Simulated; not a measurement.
# CH4S2Si: inputs that go wrong

Aim: try 3 inputs for CH4S2Si as typed, read how each ends, and find what has to change.

The runs use an electronic-structure code, Gaussian basis; the settings change from run to run.

## 1. The relaxed structure

The geometry comes from an earlier relaxation with PBE0-D4 in a triple-zeta def2 set; it is a stationary point, not always the lowest conformer.

SMILES `C[SiH]1SS1`, 8 atoms, charge 0, spin multiplicity 1.

Atoms are counted from 1 here; the program's logs count them from 0.

Bond lengths: C1–Si2 1.850 Å, C1–H5 1.093 Å, C1–H6 1.093 Å, C1–H7 1.091 Å, Si2–S3 2.100 Å, Si2–S4 2.100 Å, Si2–H8 1.479 Å, S3–S4 2.152 Å. Angles: Si2–C1–H5 110.3°, Si2–C1–H6 110.3°, Si2–C1–H7 109.9°, H5–C1–H6 108.1°, H5–C1–H7 109.1°, H6–C1–H7 109.1°, C1–Si2–S3 119.7°, C1–Si2–S4 119.7°, C1–Si2–H8 113.9°, S3–Si2–S4 61.6°, S3–Si2–H8 116.2°, S4–Si2–H8 116.2°, Si2–S3–S4 59.2°, Si2–S4–S3 59.2°.

## 2. Try 1

The input, in.yaml:

```yaml
crystal:
  periodic: [false, false, false]
  atoms:
    - {symbol: C, position_ang: [-0.524615, 0.915115, -0.387548]}
    - {symbol: Si, position_ang: [0.190453, -0.662845, 0.410315]}
    - {symbol: S, position_ang: [2.115572, -0.777073, 0.954822]}
    - {symbol: S, position_ang: [1.312105, -1.905509, -0.723763]}
    - {symbol: H, position_ang: [-1.444126, 0.663285, -1.014677]}
    - {symbol: H, position_ang: [-0.770527, 1.605705, 0.384818]}
    - {symbol: H, position_ang: [0.221998, 1.339383, -1.024291]}
    - {symbol: H, position_ang: [-0.827003, -1.359789, 1.279055]}
basis:
  gaussian: {orbitals: def2-TZVPPP}
total_charge: -1
magnetization: {spin_polarized: true, initial_magnetization: 1}
hamiltonian: {xc: {name: LC-wPBE}}
output: {forces: true}
```

The run is started by

```sh
$ dft run in.yaml --threads 2 --pin off --events-out ev --progress --plain --max-ram 4352MiB
```

The program printed:

```text
Error: <dir> can't be read: No such file or directory (os error 2)
```

It took 0.05 s on 2 threads of Arm Neoverse V2, shared host.

Diagnosis: The program refused the input before any cycle. The line that matters: «<dir> can't be read: No such file or directory (os error 2)» The program finds no basis under the name given. What to do: name a listed orbital basis. The input also asks for charge -1 and multiplicity 2, not those of the species named; set them back first. Its coordinates are also moved off the relaxed structure.

## 3. Try 2

The input, in.yaml:

```yaml
crystal:
  periodic: [false, false, false]
  atoms:
    - {symbol: C, position_ang: [-0.525632, 0.878549, -0.348612]}
    - {symbol: Si, position_ang: [0.090011, -0.624428, 0.369600]}
    - {symbol: S, position_ang: [2.033582, -0.760545, 0.885956]}
    - {symbol: S, position_ang: [1.286151, -1.831798, -0.714063]}
    - {symbol: H, position_ang: [-0.769917, 1.568135, 0.453629]}
    - {symbol: H, position_ang: [-0.769917, 1.568135, 0.403629]}
    - {symbol: H, position_ang: [0.201103, 1.297927, -0.974874]}
    - {symbol: H, position_ang: [-0.834652, -1.269133, 1.233301]}
basis:
  gaussian: {orbitals: "6-31G*"}
hamiltonian: {xc: {name: SPW92}}
scf: {lower_state_search: off}
```

Launched as before.

The program printed:

```text
Functional definition: SPW92
  name "SPW92"
  cite "Dirac, Proc. Camb. Phil. Soc. 26, 376 (1930) doi:10.1017/S0305004100016108"
  cite "Slater, Phys. Rev. 81, 385 (1951) doi:10.1103/PhysRev.81.385"
  cite "Perdew & Wang, Phys. Rev. B 45, 13244 (1992) doi:10.1103/PhysRevB.45.13244"
  exchange = slater_x
  correlation = pw_c
these checks for a lower state are left out or cut short: stability, starts, cluster_reference, orbital_swaps, neighbouring_geometries, increment
969 factors; their error is unknown
mean field evaluation 1: about -30276.2408 eV, gradient 4.3e1 eV
mean field evaluation 2: about -30235.0717 eV, gradient 8.7e1 eV
mean field evaluation 4: about -30279.5976 eV, gradient 2.3e1 eV
mean field evaluation 8: about -30281.4932 eV, gradient 6.9e-1 eV
mean field evaluation 16: about -30281.2154 eV, gradient 1.8e-3 eV
mean field -30281.21541602 eV, -1112.8141411937 hartree, gradient 1.3e-6 eV, S^2 0.000000; 0 other end points of the search recorded, 0 dependent functions left out
reference -30281.21544614 eV, -1112.8141423006 hartree; 28, 28 occupied and 52, 52 virtual orbitals, 969 factors
Total energy: -30281.21544614 eV, -1112.8141423006 hartree
Checks for a lower state left out: stability, starts, cluster_reference, orbital_swaps, neighbouring_geometries, increment
```

Wall time 0.45 s (2 threads of Arm Neoverse V2, shared host).

Diagnosis: It ended without an error, which proves nothing about the input. One atom was put on top of another. The shortest distance is 0.05 Å (H5–H6), against 1.09 Å in the relaxed molecule. Its coordinates are also moved off the relaxed structure. Its energy is no property of the relaxed molecule. Cure: restore the atom's position.

## 4. Try 3

The input, in.yaml:

```yaml
crystal:
  periodic: [false, false, false]
  atoms:
    - {symbol: C, position_ang: [-0.547533, 0.915155, -0.363138]}
    - {symbol: Si, position_ang: [0.093761, -0.650446, 0.385000]}
    - {symbol: S, position_ang: [2.118315, -0.792234, 0.922870]}
    - {symbol: S, position_ang: [1.339740, -1.908123, -0.743815]}
    - {symbol: H, position_ang: [-1.450138, 0.715181, -0.946259]}
    - {symbol: H, position_ang: [-0.801997, 1.633474, 0.420447]}
    - {symbol: H, position_ang: [0.209482, 1.352008, -1.015494]}
    - {symbol: H, position_ang: [-0.869429, -1.322014, 1.284688]}
basis:
  gaussian: {orbitals: "6-311G**", final_grid: {core_spheres: 5, valence_spheres: 4, degree: 11}, point_charges: [{charge: 0.50, position_ang: [6.478, -0.696, -0.504]}]}
hamiltonian: {xc: {name: RPBE}, dispersion: d3bjatm}
output: {forces: true}
```

Same command.

The program printed:

```text
Error: <dir> can't be read: No such file or directory (os error 2)
```

Wall time 0.05 s (2 threads of Arm Neoverse V2, shared host).

**Diagnosis.** The program refused the input before any cycle. It says: «<dir> can't be read: No such file or directory (os error 2)» The program finds no basis under the name given. Fix: choose a basis that the program's library holds for every element.

## 5. How the tries ended

```csv
try,level,ended,cause,time
1,LC-wPBE/def2-TZVPPP,refused,the program finds no basis under the name given,0.05 s
2,SPW92/6-31G*,converged,one atom was put on top of another,0.45 s
3,RPBE/6-311G**,refused,the program finds no basis under the name given,0.05 s
```

In words: 2 refused, 1 converged. A refusal costs next to no computing time. The dangerous case is the input that converges on a wrong geometry, charge, spin, basis or grid: often only a look at the input shows it.
